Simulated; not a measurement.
**Al3Ni2: substituted relatives**

What happens to the structure of Al3Ni2 under Ni → Pd; Al → B, Ni → Pt? Each swap replaces an element on all its sites; cell and atoms are relaxed again.

Program: an electronic-structure code. Level of theory: DFT PBEsol, scalar-relativistic, plane waves, PAW. These are calculated values, not measurements.

1 further run of the same task is left out (set aside as unsound or not needed).

### 1 The starting structure

The structure is trigonal, space group P-3m1 (No. 164). Conventional cell: a = 4.003 Å, b = 4.003 Å, c = 4.859 Å, α = 90.00°, β = 90.00°, γ = 120.00°. Around Al (site symmetry -3m) lie 6 Ni at 2.42 Å. Around Al (site symmetry 3m) lie 5 Ni at 2.42 to 2.52 Å and 3 Al at 2.72 Å. Ni (site symmetry 3m) has 8 Al at 2.42 to 2.52 Å and 3 Ni at 2.71 Å as nearest neighbours.

Coordinates:

```cif
data_structure
_symmetry_space_group_name_H-M 'P 1'
_symmetry_Int_Tables_number 1
_cell_length_a 4.0031
_cell_length_b 4.0031
_cell_length_c 4.8595
_cell_angle_alpha 90.000
_cell_angle_beta 90.000
_cell_angle_gamma 120.000
_cell_volume 67.44
loop_
_atom_site_label
_atom_site_type_symbol
_atom_site_fract_x
_atom_site_fract_y
_atom_site_fract_z
_atom_site_occupancy
Al1 Al 0.00000 0.00000 0.00000 1
Al2 Al 0.33333 0.66667 0.64778 1
Al3 Al 0.66667 0.33333 0.35222 1
Ni1 Ni 0.33333 0.66667 0.14557 1
Ni2 Ni 0.66667 0.33333 0.85443 1
```

It goes back to an entry of the Materials Project, which need not be the stable form.

This cell was relaxed beforehand with the same method: volume 13.49 Å³/atom, gap on the mesh none (metal).

### 2 Swap Ni → Pd

Al3Pd2 starts from the relaxed positions of Al3Ni2, with all lengths scaled by 1.032, a guess from tabulated radii.

### 3 Probe: one point at the start (Al3Pd2)

Contents of input.yaml:

```yaml
crystal:
  lattice:
    - [4.133153212, 0.0, 0.0]
    - [-2.066576606, 3.5794156793, 0.0]
    - [0.0, 0.0, 5.0172898173]
  atoms:
    - { symbol: Al, position: [0.0, 0.0, 0.0] }
    - { symbol: Al, position: [0.3333333333, 0.6666666667, 0.6477829058] }
    - { symbol: Al, position: [0.6666666667, 0.3333333333, 0.3522170942] }
    - { symbol: Pd, position: [0.3333333333, 0.6666666667, 0.1455709069] }
    - { symbol: Pd, position: [0.6666666667, 0.3333333333, 0.8544290931] }
basis:
  ecutwfc: 420
kpoints:
  mp_grid: { grid: [6, 6, 4] }
hamiltonian:
  xc: pbesol
scf:
  occupations: { method: gaussian, width: 0.1 }
output:
  forces: true
  stress: true
  eigenvalues: true
```

Launch:

```console
> dft run input.yaml --threads 1 --pin off --max-ram 2560MiB --backend cpu --events-out ev --progress --plain --runs-dir out
```

What it wrote, cut to the lines that bear on the results:

```text
Warning: RAYON_NUM_THREADS=1 ignored (pool sized by the plan → 1); use --threads N
[...]
Pseudopotentials: kind: paw
Pseudopotential: Al, paw, valence charge 3, recommended cutoff 420 eV (normal), Al.paw
Pseudopotential: Pd, paw, valence charge 18, recommended cutoff 420 eV (normal), Pd.paw
Functional definition: PBEsol
[...]
Crystal: 5 atoms, lattice volume = 74.227 Å³
Basis set: ecut = 420 eV, 1433 PW (Γ), exchange–correlation on 60×60×72 points (8 copies of the dense FFT grid, shifted against one another)
Bands: 28, of which v1, the nominal top of the filled ones, is band 23 counted from 1 (22 counted from 0)
Symmetry: 12 space group operations
Space group: P-3m1 (ITA 164), of the structure as read, at distance tolerance 4.2e-5 Å
[...]
SCF converged after 6 iterations
Free energy (F): -15390.706683 eV
[...]
E sigma→0 (E₀):  -15390.704085 eV
Entropy (-TS):   -0.005195 eV (-1.039 meV/atom)
Fermi energy:    13.741020 eV
[...]
--- Forces (eV/Å), atoms counted from 1 ---
  atom   1  Al     0.00000000     0.00000000     0.00000000
  atom   2  Al     0.00000000    -0.00000000    -0.51183785
  atom   3  Al     0.00000000     0.00000000     0.51183785
  atom   4  Pd     0.00000000     0.00000000     0.98250657
  atom   5  Pd     0.00000000    -0.00000000    -0.98250657
[...]
--- Stress (GPa, compression-positive) ---
       11.305734       0.000000      -0.000000
        0.000000      11.305734       0.000000
        0.000000       0.000000       9.909286
  P = ⅓ Tr σ = 10.8403 GPa (108.403 kbar)
--- Band table (eV; the first three rows and the last of 24) ---
[... band rows left out ...]
[...]
```

It took 2.2 s on 1 thread of Oxide Virtual Turin-like (Zen 5), shared host; peak memory 0.37 GiB.

From the probe: pressure 10.8 GPa, largest force 0.98 eV/Å, gap on this mesh none (metal). With stress or forces this large, a rough relaxation on a coarse mesh goes ahead of the careful one.

### 4 Rough relaxation on the coarse mesh (Al3Pd2)

input.yaml, as its differences from that of step 3:

```diff
@@ -23 +23,6 @@
   eigenvalues: true
+relax:
+  adjacent_minimum: "off"
+  f_tol: 0.05
+  max_steps: 60
+  cell: { stress_tol: 0.5 }
```

Launch:

```console
> dft run input.yaml --threads 1 --pin off --max-ram 2560MiB --backend cpu --events-out ev --progress --plain --runs-dir out
```

What it wrote:

```text
Warning: RAYON_NUM_THREADS=1 ignored (pool sized by the plan → 1); use --threads N
Engine: dft, x86_64-unknown-linux-gnu
[... 4 set-up lines as earlier in the session ...]
  exchange = pbesol_x
  correlation = pbesol_c
Crystal: 5 atoms, lattice volume = 74.227 Å³
Basis set: ecut = 420 eV, 1433 PW (Γ), exchange–correlation on 60×60×72 points (8 copies of the dense FFT grid, shifted against one another)
Bands: 28, of which v1, the nominal top of the filled ones, is band 23 counted from 1 (22 counted from 0)
[... 2 set-up lines as earlier in the session ...]
k-points: 24 of 144
Non-local potential: Al, projectors of the file, l = 0: 2, l = 1: 2, l = 2: 1
Non-local potential: Pd, projectors of the file, l = 0: 2, l = 1: 2, l = 2: 2, l = 3: 1
PAW form: soft (Blöchl's): semilocal exchange-correlation on the pseudo side does not see the compensation charge
PAW frozen core: Al, regenerated for the run's functional, and the local potential with it (the file was generated under x = pbe(κ = 0.804, μ = 0.2195149727645171), c = pbe(β = 0.06672455060314922))
PAW frozen core: Pd, regenerated for the run's functional, and the local potential with it (the file was generated under x = pbe(κ = 0.804, μ = 0.2195149727645171), c = pbe(β = 0.06672455060314922))
PAW one-centre angular grid: Al, 110 points (default); XC on 64 Gauss nodes
PAW one-centre angular grid: Pd, 590 points (default); XC on 64 Gauss nodes
Initial density: superposition of atomic densities (neutral atoms: chi_scale 0, normalization atom), corrected by the library's trained network
Initial wavefunctions: pseudopotential atomic-orbital guess
Functional: x = pbesol(κ = 0.804, μ = 0.12345679012345678), c = pbesol(β = 0.046)
SCF iter   1: F=—  HF=-15390.709629 eV  |F-HF|=—  |Δ(HF+E_count)|=         —  Δρ=5.15e-3  dr2=1.39e-2  ethr=1.77e-3  ⟨swp⟩=6.2  Hψ=3054  notcnv=0
preconditioner: auto → Resta (q_TF=auto, 2.510 Å⁻¹)  ε∞=9.2  [insulator: Δε(μ)=0.333 eV  Ē_g=8.124 eV  σ=0.100 eV  W_gap=0.87  n_scr=22 (ndim 8)  ℏωp=23.2 eV  f_vac=0.001  D(μ)=1.01/eV (n_scr^D=2)  ε∞_Penn≈9.2]
SCF iter   2: F=—  HF=-15390.706816 eV  |F-HF|=—  |Δ(HF+E_count)|=   2.81e-3  Δρ=1.93e-3  dr2=1.44e-3  ethr=3.08e-5  ⟨swp⟩=2.7  Hψ=1338  notcnv=0
SCF iter   3: F=—  HF=-15390.706688 eV  |F-HF|=—  |Δ(HF+E_count)|=   1.28e-4  Δρ=6.03e-4  dr2=1.74e-4  ethr=3.19e-6  ⟨swp⟩=2.6  Hψ=975  notcnv=0
SCF iter   4: F=—  HF=-15390.706685 eV  |F-HF|=—  |Δ(HF+E_count)|=   2.79e-6  Δρ=8.19e-5  dr2=7.46e-6  ethr=3.87e-7  ⟨swp⟩=1.9  Hψ=835  notcnv=0
SCF iter   5: F=—  HF=-15390.706683 eV  |F-HF|=—  |Δ(HF+E_count)|=   2.50e-6  Δρ=2.27e-5  dr2=7.20e-7  ethr=1.66e-8  ⟨swp⟩=2.4  Hψ=950  notcnv=0
SCF iter   6: F=-15390.706683 eV  HF=-15390.706683 eV  |F-HF|=7.23e-9  |Δ(HF+E_count)|=   5.04e-8  Δρ=4.71e-6  dr2=3.13e-8  ethr=2.22e-10  ⟨swp⟩=7.6  Hψ=2849  notcnv=0
SCF 1 converged in 6 iterations: F = -15390.706683 eV  dr2 = 3.13e-8
relax step   1: F+E_penalty+E_count = -15390.70668271 eV  Δ(F+E_penalty+E_count) = +0.000e0 eV  max|allowed force component| = 9.825e-1 eV/Å  Δτ_max = 0.0000 Å  P = +10.840 GPa  Ω = 74.227 Å³  (6 SCF iters, dr2 threshold 1.00e-7 eV, accepted)
Crystal: 5 atoms, lattice volume = 79.288 Å³
Basis set: ecut = 420 eV, 1535 PW (Γ), exchange–correlation on 60×60×72 points (8 copies of the dense FFT grid, shifted against one another)
Initial density: handed on by an earlier stage of this run
Initial wavefunctions: those handed on with the density
iter 1 solved again at ethr=5.33e-4 eV; its pass at ethr=3.10e-3 eV (dr2=2.40e-1 eV) is discarded
SCF iter   1: F=—  HF=-15390.954692 eV  |F-HF|=—  |Δ(HF+E_count)|=         —  Δρ=1.43e-2  dr2=2.43e-1  ethr=5.33e-4  ⟨swp⟩=1.0  Hψ=3466  notcnv=0
preconditioner: auto → Resta (q_TF=auto, 2.483 Å⁻¹)  ε∞=9.4  [insulator: Δε(μ)=0.370 eV  Ē_g=7.767 eV  σ=0.100 eV  W_gap=0.84  n_scr=22 (ndim 8)  ℏωp=22.5 eV  f_vac=0.003  D(μ)=1.00/eV (n_scr^D=2)  ε∞_Penn≈9.4]
SCF iter   2: F=—  HF=-15390.910792 eV  |F-HF|=—  |Δ(HF+E_count)|=   4.39e-2  Δρ=6.14e-3  dr2=4.14e-2  ethr=5.33e-4  ⟨swp⟩=2.0  Hψ=780  notcnv=0
SCF iter   3: F=—  HF=-15390.901853 eV  |F-HF|=—  |Δ(HF+E_count)|=   8.94e-3  Δρ=1.34e-3  dr2=1.34e-3  ethr=9.20e-5  ⟨swp⟩=2.2  Hψ=935  notcnv=0
SCF iter   4: F=—  HF=-15390.901572 eV  |F-HF|=—  |Δ(HF+E_count)|=   2.82e-4  Δρ=2.24e-4  dr2=5.27e-5  ethr=2.98e-6  ⟨swp⟩=2.2  Hψ=1036  notcnv=0
SCF iter   5: F=—  HF=-15390.901532 eV  |F-HF|=—  |Δ(HF+E_count)|=   3.98e-5  Δρ=4.99e-5  dr2=2.15e-6  ethr=1.17e-7  ⟨swp⟩=2.5  Hψ=962  notcnv=0
SCF iter   6: F=-15390.901531 eV  HF=-15390.901531 eV  |F-HF|=4.95e-8  |Δ(HF+E_count)|=   6.92e-7  Δρ=1.12e-5  dr2=1.23e-7  ethr=1.11e-9  ⟨swp⟩=6.7  Hψ=2989  notcnv=0
SCF 2 converged in 6 iterations: F = -15390.901531 eV  dr2 = 1.23e-7
relax step   2: F+E_penalty+E_count = -15390.90153110 eV  Δ(F+E_penalty+E_count) = -1.948e-1 eV  max|allowed force component| = 1.876e-1 eV/Å  Δτ_max = 0.0411 Å  P = -0.362 GPa  Ω = 79.288 Å³  energy of the carried Pulay correction = -1.708e-3 eV  (6 SCF iters, dr2 threshold 5.00e-7 eV, accepted)
Crystal: 5 atoms, lattice volume = 79.121 Å³
Basis set: ecut = 420 eV, 1511 PW (Γ), exchange–correlation on 60×60×72 points (8 copies of the dense FFT grid, shifted against one another)
iter 1 solved again at ethr=1.39e-6 eV; its pass at ethr=3.10e-3 eV (dr2=6.24e-4 eV) is discarded
SCF iter   1: F=—  HF=-15390.905188 eV  |F-HF|=—  |Δ(HF+E_count)|=         —  Δρ=7.18e-4  dr2=7.06e-4  ethr=1.39e-6  ⟨swp⟩=3.0  Hψ=3263  notcnv=0
preconditioner: auto → Resta (q_TF=auto, 2.483 Å⁻¹)  ε∞=9.6  [insulator: Δε(μ)=0.345 eV  Ē_g=7.659 eV  σ=0.100 eV  W_gap=0.85  n_scr=22 (ndim 8)  ℏωp=22.5 eV  f_vac=0.001  D(μ)=1.06/eV (n_scr^D=2)  ε∞_Penn≈9.6]
SCF iter   2: F=—  HF=-15390.905087 eV  |F-HF|=—  |Δ(HF+E_count)|=   1.01e-4  Δρ=3.52e-4  dr2=1.74e-4  ethr=1.39e-6  ⟨swp⟩=1.0  Hψ=673  notcnv=0
SCF iter   3: F=—  HF=-15390.905014 eV  |F-HF|=—  |Δ(HF+E_count)|=   7.33e-5  Δρ=7.95e-5  dr2=9.93e-6  ethr=3.87e-7  ⟨swp⟩=2.4  Hψ=968  notcnv=0
iter 4 did not close the SCF: its close was put off for the readings that it lacked (scf_convergence_deferred on its scf_iter line)
SCF iter   4: F=-15390.905011 eV  HF=-15390.905011 eV  |F-HF|=8.21e-8  |Δ(HF+E_count)|=   2.11e-6  Δρ=1.48e-5  dr2=1.83e-7  ethr=2.21e-8  ⟨swp⟩=2.0  Hψ=894  notcnv=0
iter 5 did not close the SCF: its close was put off for the readings that it lacked (scf_convergence_deferred on its scf_iter line)
SCF iter   5: F=-15390.905011 eV  HF=-15390.905011 eV  |F-HF|=7.76e-9  |Δ(HF+E_count)|=   5.08e-8  Δρ=4.06e-6  dr2=1.83e-8  ethr=4.07e-10  ⟨swp⟩=2.0  Hψ=1001  notcnv=0
SCF iter   6: F=-15390.905011 eV  HF=-15390.905011 eV  |F-HF|=2.40e-10  |Δ(HF+E_count)|=   3.38e-9  Δρ=9.56e-7  dr2=1.39e-9  ethr=4.07e-11  ⟨swp⟩=2.0  Hψ=1799  notcnv=0
SCF 3 converged in 6 iterations: F = -15390.905011 eV  dr2 = 1.39e-9
relax step   3: F+E_penalty+E_count = -15390.90501138 eV  Δ(F+E_penalty+E_count) = -3.480e-3 eV  max|allowed force component| = 7.979e-2 eV/Å  Δτ_max = 0.0088 Å  P = -0.159 GPa  Ω = 79.121 Å³  energy of the carried Pulay correction = -1.653e-3 eV  (6 SCF iters, dr2 threshold 5.00e-7 eV, accepted)
Crystal: 5 atoms, lattice volume = 78.947 Å³
iter 1 solved again at ethr=1.79e-6 eV; its pass at ethr=3.10e-3 eV (dr2=8.07e-4 eV) is discarded
SCF iter   1: F=—  HF=-15390.906134 eV  |F-HF|=—  |Δ(HF+E_count)|=         —  Δρ=1.22e-3  dr2=8.36e-4  ethr=1.79e-6  ⟨swp⟩=3.0  Hψ=3281  notcnv=0
preconditioner: auto → Resta (q_TF=auto, 2.484 Å⁻¹)  ε∞=9.6  [insulator: Δε(μ)=0.340 eV  Ē_g=7.668 eV  σ=0.100 eV  W_gap=0.88  n_scr=22 (ndim 8)  ℏωp=22.5 eV  f_vac=0.001  D(μ)=1.07/eV (n_scr^D=2)  ε∞_Penn≈9.6]
SCF iter   2: F=—  HF=-15390.905965 eV  |F-HF|=—  |Δ(HF+E_count)|=   1.70e-4  Δρ=6.57e-4  dr2=2.32e-4  ethr=1.79e-6  ⟨swp⟩=1.0  Hψ=681  notcnv=0
SCF iter   3: F=—  HF=-15390.905862 eV  |F-HF|=—  |Δ(HF+E_count)|=   1.03e-4  Δρ=9.15e-5  dr2=1.29e-5  ethr=5.16e-7  ⟨swp⟩=2.4  Hψ=983  notcnv=0
SCF iter   4: F=—  HF=-15390.905859 eV  |F-HF|=—  |Δ(HF+E_count)|=   2.74e-6  Δρ=2.23e-5  dr2=5.88e-7  ethr=2.87e-8  ⟨swp⟩=2.2  Hψ=922  notcnv=0
iter 5 did not close the SCF: its close was put off for the readings that it lacked (scf_convergence_deferred on its scf_iter line)
SCF iter   5: F=-15390.905859 eV  HF=-15390.905859 eV  |F-HF|=1.53e-8  |Δ(HF+E_count)|=   1.78e-7  Δρ=5.20e-6  dr2=3.54e-8  ethr=1.31e-9  ⟨swp⟩=2.1  Hψ=1027  notcnv=0
SCF iter   6: F=-15390.905859 eV  HF=-15390.905859 eV  |F-HF|=1.46e-10  |Δ(HF+E_count)|=   6.25e-9  Δρ=1.24e-6  dr2=2.38e-9  ethr=7.87e-11  ⟨swp⟩=1.6  Hψ=1823  notcnv=0
SCF 4 converged in 6 iterations: F = -15390.905859 eV  dr2 = 2.38e-9
relax step   4: F+E_penalty+E_count = -15390.90585919 eV  Δ(F+E_penalty+E_count) = -8.478e-4 eV  max|allowed force component| = 3.105e-2 eV/Å  Δτ_max = 0.0079 Å  P = +0.074 GPa  Ω = 78.947 Å³  energy of the carried Pulay correction = -1.596e-3 eV  (6 SCF iters, dr2 threshold 3.98e-7 eV, accepted)
Initial wavefunctions: pseudopotential atomic-orbital guess (no wavefunctions were taken with the density)
iter 1 solved again at ethr=3.20e-8 eV; its pass at ethr=3.10e-3 eV (dr2=1.44e-5 eV) is discarded
SCF iter   1: F=—  HF=-15390.907785 eV  |F-HF|=—  |Δ(HF+E_count)|=         —  Δρ=2.36e-4  dr2=1.21e-6  ethr=3.20e-8  ⟨swp⟩=3.5  Hψ=4876  notcnv=0
preconditioner: auto → Resta (q_TF=auto, 2.484 Å⁻¹)  ε∞=9.6  [insulator: Δε(μ)=0.343 eV  Ē_g=7.674 eV  σ=0.100 eV  W_gap=0.88  n_scr=22 (ndim 8)  ℏωp=22.5 eV  f_vac=0.001  D(μ)=1.07/eV (n_scr^D=2)  ε∞_Penn≈9.6]
SCF iter   2: F=—  HF=-15390.907778 eV  |F-HF|=—  |Δ(HF+E_count)|=   7.66e-6  Δρ=1.20e-4  dr2=3.06e-7  ethr=2.69e-9  ⟨swp⟩=2.0  Hψ=820  notcnv=0
iter 3 did not close the SCF: its close was put off for the readings that it lacked (scf_convergence_deferred on its scf_iter line)
SCF iter   3: F=-15390.907785 eV  HF=-15390.907785 eV  |F-HF|=5.68e-9  |Δ(HF+E_count)|=   7.55e-6  Δρ=4.34e-6  dr2=3.04e-9  ethr=6.79e-10  ⟨swp⟩=1.0  Hψ=673  notcnv=0
iter 4 did not close the SCF: its close was put off for the readings that it lacked (scf_convergence_deferred on its scf_iter line)
SCF iter   4: F=-15390.907785 eV  HF=-15390.907785 eV  |F-HF|=5.28e-11  |Δ(HF+E_count)|=   7.16e-9  Δρ=6.32e-7  dr2=1.74e-10  ethr=6.76e-12  ⟨swp⟩=2.5  Hψ=1141  notcnv=0
iter 5 did not close the SCF: its close was put off for the readings that it lacked (scf_convergence_deferred on its scf_iter line)
SCF iter   5: F=-15390.907785 eV  HF=-15390.907785 eV  |F-HF|=3.64e-12  |Δ(HF+E_count)|=  7.64e-11  Δρ=1.29e-7  dr2=1.88e-11  ethr=1.00e-12  ⟨swp⟩=1.0  Hψ=672  notcnv=0
SCF iter   6: F=-15390.907785 eV  HF=-15390.907785 eV  |F-HF|=3.64e-12  |Δ(HF+E_count)|=  3.64e-12  Δρ=4.62e-8  dr2=2.92e-12  ethr=1.00e-12  ⟨swp⟩=1.3  Hψ=1521  notcnv=0
SCF 5 converged in 6 iterations: F = -15390.907785 eV  dr2 = 2.92e-12
relax step   5: F+E_penalty+E_count = -15390.90778521 eV  Δ(F+E_penalty+E_count) = -1.926e-3 eV  max|allowed force component| = 3.112e-2 eV/Å  Δτ_max = 0.0000 Å  P = +0.102 GPa  Ω = 78.947 Å³  stress off target by 1.04e-1 GPa  SCF on the basis re-selected at this cell (its energy is not comparable with the rows above)  (6 SCF iters)
basis re-selected at this cell: Δ(F+E_penalty+E_count) = -1.926e-3 eV, ΔP = +0.028 GPa vs the last step (what re-selecting the basis moved, of the pressure what is left beyond the Pulay correction that the steps carried, after the strain that the cell walked since its last selection, with what the two solves' SCF thresholds leave and, on support functions, any second-order correction that the steps lacked; it is no measure of the basis error at this ecutwfc). This SCF's stress stands 1.04e-1 GPa from its target on what of the cell is left free (relax.cell.stress_tol is 5.00e-1 GPa) and its largest allowed force component is 3.11e-2 eV/Å (relax.f_tol is 5.00e-2 eV/Å): within both
SCF converged after 6 iterations
Free energy (F): -15390.907785 eV
Harris-Foulkes:  -15390.907785 eV  (|F-HF|=3.64e-12)
Internal energy: -15390.902444 eV  (E = F + TS)
E sigma→0 (E₀):  -15390.905115 eV
Entropy (-TS):   -0.005341 eV (-1.068 meV/atom)
Fermi energy:    12.677722 eV
--- Per-component energies (eV) ---
  E_band       = -516.537791
  E_kinetic    = 1101.547335
  E_local      = -5998.647498  (includes V_loc(G=0)·N_el)
  E_nonlocal   = 464.218611
  E_hartree    = 2550.469518
  E_xc         = -457.640483
  E_vxc        = -515.320981  (∫ρ·V_xc dr)
  E_paw        = -8732.879342  (= ΣΔE_a)
  E_vpaw       = -669.274719  (= ΣTr[D̂ρ^β])
  E_aug_tail   = 0.000410  (compensation charges beyond the density's cutoff)
  E_ewald      = -4318.633461
  E_core_change = 0.662465  (= ΣΔE_core)
  E_smearing   = -0.005341  (= −TS)
  E_closure    = -0.000000  (closes the sum)
  Σ components = -15390.907785   (vs F -15390.907785, Δ=0.00e0)
--- Forces (eV/Å), atoms counted from 1 ---
  atom   1  Al     0.00000000     0.00000000     0.00000000
  atom   2  Al     0.00000000    -0.00000000    -0.01064819
  atom   3  Al     0.00000000     0.00000000     0.01064819
  atom   4  Pd    -0.00000000     0.00000000    -0.03111847
  atom   5  Pd    -0.00000000    -0.00000000     0.03111847
  max |Σ_I F_I| component: 3.47e-18 eV/Å
--- Stress (GPa, compression-positive) ---
        0.101031      -0.000000      -0.000000
       -0.000000       0.101031      -0.000000
       -0.000000      -0.000000       0.104120
  P = ⅓ Tr σ = 0.1021 GPa (1.021 kbar)
--- Band table (eV; the first three rows and the last of 24) ---
  k-point 0: bands = ["-72.8634", "-72.8505", "-38.6620", "-38.6251", "-38.6251", "-38.6185", "-38.5720", "-38.5720", "2.3834", "6.0099", "6.9990", "7.0491", "7.0491", "7.6347", "7.6347", "8.7274", "8.7274", "9.5530", "9.5530", "10.4468", "10.4825", "13.8356", "13.8356", "15.7119", "15.9980", "15.9980", "16.7344", "18.2831"]
  k-point 1: bands = ["-72.8634", "-72.8505", "-38.6618", "-38.6251", "-38.6251", "-38.6191", "-38.5721", "-38.5721", "2.7393", "5.3539", "6.9443", "6.9734", "6.9734", "7.5876", "7.5876", "8.8969", "8.8969", "9.1713", "9.5465", "9.5465", "13.1449", "14.2187", "14.2187", "15.3863", "16.0282", "16.0282", "16.5998", "17.4416"]
  k-point 2: bands = ["-72.8634", "-72.8505", "-38.6616", "-38.6250", "-38.6250", "-38.6197", "-38.5721", "-38.5721", "3.4481", "4.3009", "6.9099", "6.9099", "6.9894", "7.5329", "7.5329", "8.9204", "9.1443", "9.1443", "9.4527", "9.4527", "14.9688", "14.9688", "14.9713", "15.7319", "15.7319", "16.0299", "16.1231", "16.8644"]
  k-point 23: bands = ["-72.8569", "-72.8569", "-38.6586", "-38.6586", "-38.6350", "-38.5814", "-38.5814", "-38.5644", "5.8896", "6.4830", "6.4830", "6.8315", "6.8315", "7.3723", "8.0418", "8.0875", "8.0875", "8.9136", "9.4731", "9.4731", "10.0255", "10.3018", "10.3018", "12.2357", "17.5155", "18.7377", "18.7377", "19.7719"]
--- Relaxed structure (4 steps of the walk, 4 accepted, 1 SCFs on fresh bases) ---
  F+E_penalty+E_count = -15390.90778521 eV   max|allowed force component| = 3.112e-2 eV/Å   (the final SCF, on the basis selected at the relaxed cell)
  cell:  # Å, volume = 78.9471 Å³
    - [4.2233151506039, 0.0, 1.515273521079355e-33]
    - [-2.11165757530195, 3.6574982086106798, 9.920503900424777e-34]
    - [1.839410739889741e-33, 2.4525476531863213e-33, 5.110913025104536]
  atoms:
    - { symbol: Al, position: [4.339544578499857e-34, 3.335953888846437e-34, 3.2944368572595385e-83] }
    - { symbol: Al, position: [0.33333333333333337, 0.6666666666666667, 0.6460334382775983] }
    - { symbol: Al, position: [0.6666666666666665, 0.33333333333333337, 0.3539665617224017] }
    - { symbol: Pd, position: [0.33333333333333337, 0.6666666666666667, 0.15592006552565083] }
    - { symbol: Pd, position: [0.6666666666666665, 0.33333333333333337, 0.8440799344743493] }
```

Run time: 16 s. Hardware: 1 thread of Oxide Virtual Turin-like (Zen 5), shared host; peak memory 0.41 GiB.

Relaxation path:

```csv
step,energy from step 1 (eV/cell),largest force component (eV/Å),pressure (GPa),volume (Å³)
1,0.0000,0.9825,10.84,74.23
2,-0.1948,0.1876,-0.36,79.29
3,-0.1983,0.0798,-0.16,79.12
4,-0.1992,0.0311,0.07,78.95
5,-0.2011,0.0311,0.10,78.95
```

Step 1 is the start. Step 5 repeats the geometry before it on a plane-wave basis chosen anew for that cell, so its energy need not be comparable with the rows above.

|  | before | after | change |
| --- | --- | --- | --- |
| a (Å) | 4.133 | 4.223 | +2.2 % |
| b (Å) | 4.133 | 4.223 | +2.2 % |
| c (Å) | 5.017 | 5.111 | +1.9 % |
| volume (Å³/atom) | 14.85 | 15.79 | +6.4 % |
| shortest distance (Å) | 2.496 | 2.505 | +0.4 % |
| space group (0.01 Å) | P-3m1 | P-3m1 | same |

The run keeps the 12 symmetry operations of the start, so it could not have lowered the symmetry.

(Part 1 of 4 ends here.)
